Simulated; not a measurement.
# Sc2C3: single points about a listed cell, part 2 of 2

How do energy, forces, pressure and gap of Sc2C3 change under further strains and shifts, swapped elements? Each case is one self-consistent run.

DFT PBE, scalar-relativistic, plane waves, PAW. The steps go on from the part before.

### Step 4. One element swapped, cell strained: Sc → Tl, first probe

What differs from the listed cell: Tl takes all sites of Sc, and lengths are scaled by 0.947 as a first guess of the size; strain xx, yy, zz, yz, xz, xy = +4.3, +4.3, +4.3, +0.0, +0.0, +0.0 %.

Contents of input.yaml:

```yaml
crystal:
  lattice:
    - [-3.8055455019, 3.8055455019, 3.8055455019]
    - [3.8055455019, -3.8055455019, 3.8055455019]
    - [3.8055455019, 3.8055455019, -3.8055455019]
  atoms:
    - { symbol: Tl, position: [0.5, 0.0, 0.599781] }
    - { symbol: Tl, position: [0.099781, 0.5, 0.0] }
    - { symbol: Tl, position: [0.400219, 0.400219, 0.400219] }
    - { symbol: Tl, position: [0.0, 0.099781, 0.5] }
    - { symbol: Tl, position: [0.900219, 0.900219, 0.900219] }
    - { symbol: Tl, position: [0.0, 0.599781, 0.5] }
    - { symbol: Tl, position: [0.599781, 0.5, 0.0] }
    - { symbol: Tl, position: [0.5, 0.0, 0.099781] }
    - { symbol: C, position: [0.788313, 0.25, 0.038313] }
    - { symbol: C, position: [0.961687, 0.25, 0.211687] }
    - { symbol: C, position: [0.75, 0.288313, 0.538313] }
    - { symbol: C, position: [0.211687, 0.961687, 0.25] }
    - { symbol: C, position: [0.25, 0.211687, 0.961687] }
    - { symbol: C, position: [0.288313, 0.538313, 0.75] }
    - { symbol: C, position: [0.711687, 0.75, 0.461687] }
    - { symbol: C, position: [0.038313, 0.788313, 0.25] }
    - { symbol: C, position: [0.538313, 0.75, 0.288313] }
    - { symbol: C, position: [0.75, 0.461687, 0.711687] }
    - { symbol: C, position: [0.25, 0.038313, 0.788313] }
    - { symbol: C, position: [0.461687, 0.711687, 0.75] }
basis:
  ecutwfc: 420
kpoints:
  mp_grid: { grid: [4, 4, 4] }
hamiltonian:
  xc: pbe
scf:
  occupations: { method: gaussian, width: 0.1 }
output:
  forces: true
  stress: true
  eigenvalues: true
```

The run is started by

```console
$ dft run input.yaml --threads 4 --pin off --max-ram 7168MiB --backend cpu --events-out ev --progress --plain --runs-dir out
```

The program printed, shortened:

```text
[...]
SCF converged after 7 iterations
Free energy (F): -94518.213484 eV
[...]
E sigma→0 (E₀):  -94518.180329 eV
Entropy (-TS):   -0.066310 eV (-3.315 meV/atom)
Fermi energy:    16.571125 eV
[...]
--- Forces (eV/Å), atoms counted from 1 ---
  atom   1  Tl     0.65988675     0.65988675    -0.65988675
  atom   2  Tl    -0.65988675     0.65988675     0.65988675
  atom   3  Tl    -0.65988675    -0.65988675    -0.65988675
  atom   4  Tl     0.65988675    -0.65988675     0.65988675
  atom   5  Tl    -0.65988675    -0.65988675    -0.65988675
  atom   6  Tl     0.65988675    -0.65988675     0.65988675
  atom   7  Tl    -0.65988675     0.65988675     0.65988675
  atom   8  Tl     0.65988675     0.65988675    -0.65988675
[...]
--- Stress (GPa, compression-positive) ---
       60.925544       0.000000      -0.000000
       -0.000000      60.925544       0.000000
        0.000000       0.000000      60.925544
  P = ⅓ Tr σ = 60.9255 GPa (609.255 kbar)
--- Band table (eV; the first three rows and the last of 8) ---
[...]
```

It took 4.1 s on 4 threads of Arm Neoverse V2, shared host; peak memory 0.7 GiB.

### Step 5. Substitution of an element, cell strained: Sc → Tl

input.yaml: that of step 4 with these lines changed.

```diff
@@ -29,3 +29,3 @@
 kpoints:
-  mp_grid: { grid: [4, 4, 4] }
+  mp_grid: { grid: [8, 8, 8] }
 hamiltonian:
@@ -38 +38,2 @@
   eigenvalues: true
+  populations: true
```

The run is started by

```console
$ dft run input.yaml --threads 4 --pin off --max-ram 7168MiB --backend cpu --events-out ev --progress --plain --runs-dir out
```

The program printed, shortened:

```text
Warning: RAYON_NUM_THREADS=4 ignored (pool sized by the plan → 4); use --threads N
[...]
[... 1 set-up line as earlier in the session ...]
Pseudopotential: Tl, paw, valence charge 13, recommended cutoff 420 eV (normal), Tl.paw
[... 2 set-up lines as earlier in the session ...]
[...]
Crystal: 20 atoms, lattice volume = 220.450 Å³
Basis set: ecut = 420 eV, 4213 PW (Γ), exchange–correlation on 90×90×90 points (8 copies of the dense FFT grid, shifted against one another)
Bands: 96, of which v1, the nominal top of the filled ones, is band 76 counted from 1 (75 counted from 0)
[... 1 set-up line as earlier in the session ...]
Space group: I-43d (ITA 220), of the structure as read, at distance tolerance 6.0e-5 Å
k-points: 29 of 512 (time reversal used)
[...]
  atom   6  Tl     0.64857247    -0.64857247     0.64857247
  atom   7  Tl    -0.64857247     0.64857247     0.64857247
  atom   8  Tl     0.64857247     0.64857247    -0.64857247
[...]
--- Stress (GPa, compression-positive) ---
       60.600339      -0.000000       0.000000
        0.000000      60.600339       0.000000
       -0.000000       0.000000      60.600339
  P = ⅓ Tr σ = 60.6003 GPa (606.003 kbar)
--- Band table (eV; the first three rows and the last of 29) ---
[...]
--- Löwdin populations: 20 sites ---
  site symbol       q [e]
     0     Tl     12.3611
     1     Tl     12.3611
     2     Tl     12.3611
     3     Tl     12.3611
     4     Tl     12.3611
     5     Tl     12.3611
     6     Tl     12.3611
     7     Tl     12.3611
     8      C      4.3725
     9      C      4.3725
    10      C      4.3725
    11      C      4.3725
    12      C      4.3725
    13      C      4.3725
    14      C      4.3725
    15      C      4.3725
    16      C      4.3725
    17      C      4.3725
    18      C      4.3725
    19      C      4.3725
  spilling = 0.004220 (of n_electrons = 152.000000)
```

It took 18 s on 4 threads of Arm Neoverse V2, shared host; peak memory 0.98 GiB.

Site by site:

| atom | Löwdin electrons |
| --- | --- |
| Tl1 | 12.36 |
| Tl2 | 12.36 |
| Tl3 | 12.36 |
| Tl4 | 12.36 |
| Tl5 | 12.36 |
| Tl6 | 12.36 |
| Tl7 | 12.36 |
| Tl8 | 12.36 |
| C9 | 4.37 |
| C10 | 4.37 |
| C11 | 4.37 |
| C12 | 4.37 |
| C13 | 4.37 |
| C14 | 4.37 |
| C15 | 4.37 |
| C16 | 4.37 |
| C17 | 4.37 |
| C18 | 4.37 |
| C19 | 4.37 |
| C20 | 4.37 |

The Löwdin counts miss 0.64 of the 152 electrons, which the atomic orbitals do not span, so they are no charges.

### Step 6. All points side by side

This closing draws on all 2 parts.

| step | case | energy (meV/atom) | pressure (GPa) | largest force (eV/Å) | gap on the mesh (eV) |
| --- | --- | --- | --- | --- | --- |
|  | listed cell | 0 | -0.7 | 0.07 | 0.00 |
| 3 | a change within a subgroup | +202.8* | 16.1 | 5.67 | 0.00 |
| 5 | substitution of an element, cell strained: Sc → Tl | n/a | 60.6 | 1.12 | 0.00 |

Energies are counted from the listed cell, with the smearing taken to zero; a star marks another k mesh, which can shift energies by itself, so starred rows don't rank against the others. Other atoms or functionals have another zero of energy (n/a). A gap of 0.00 means none on the mesh at this level.

At the listed geometry the pressure is -0.7 GPa and the largest force 0.07 eV/Å: not this functional's equilibrium. The runs treat Tl without spin-orbit coupling.
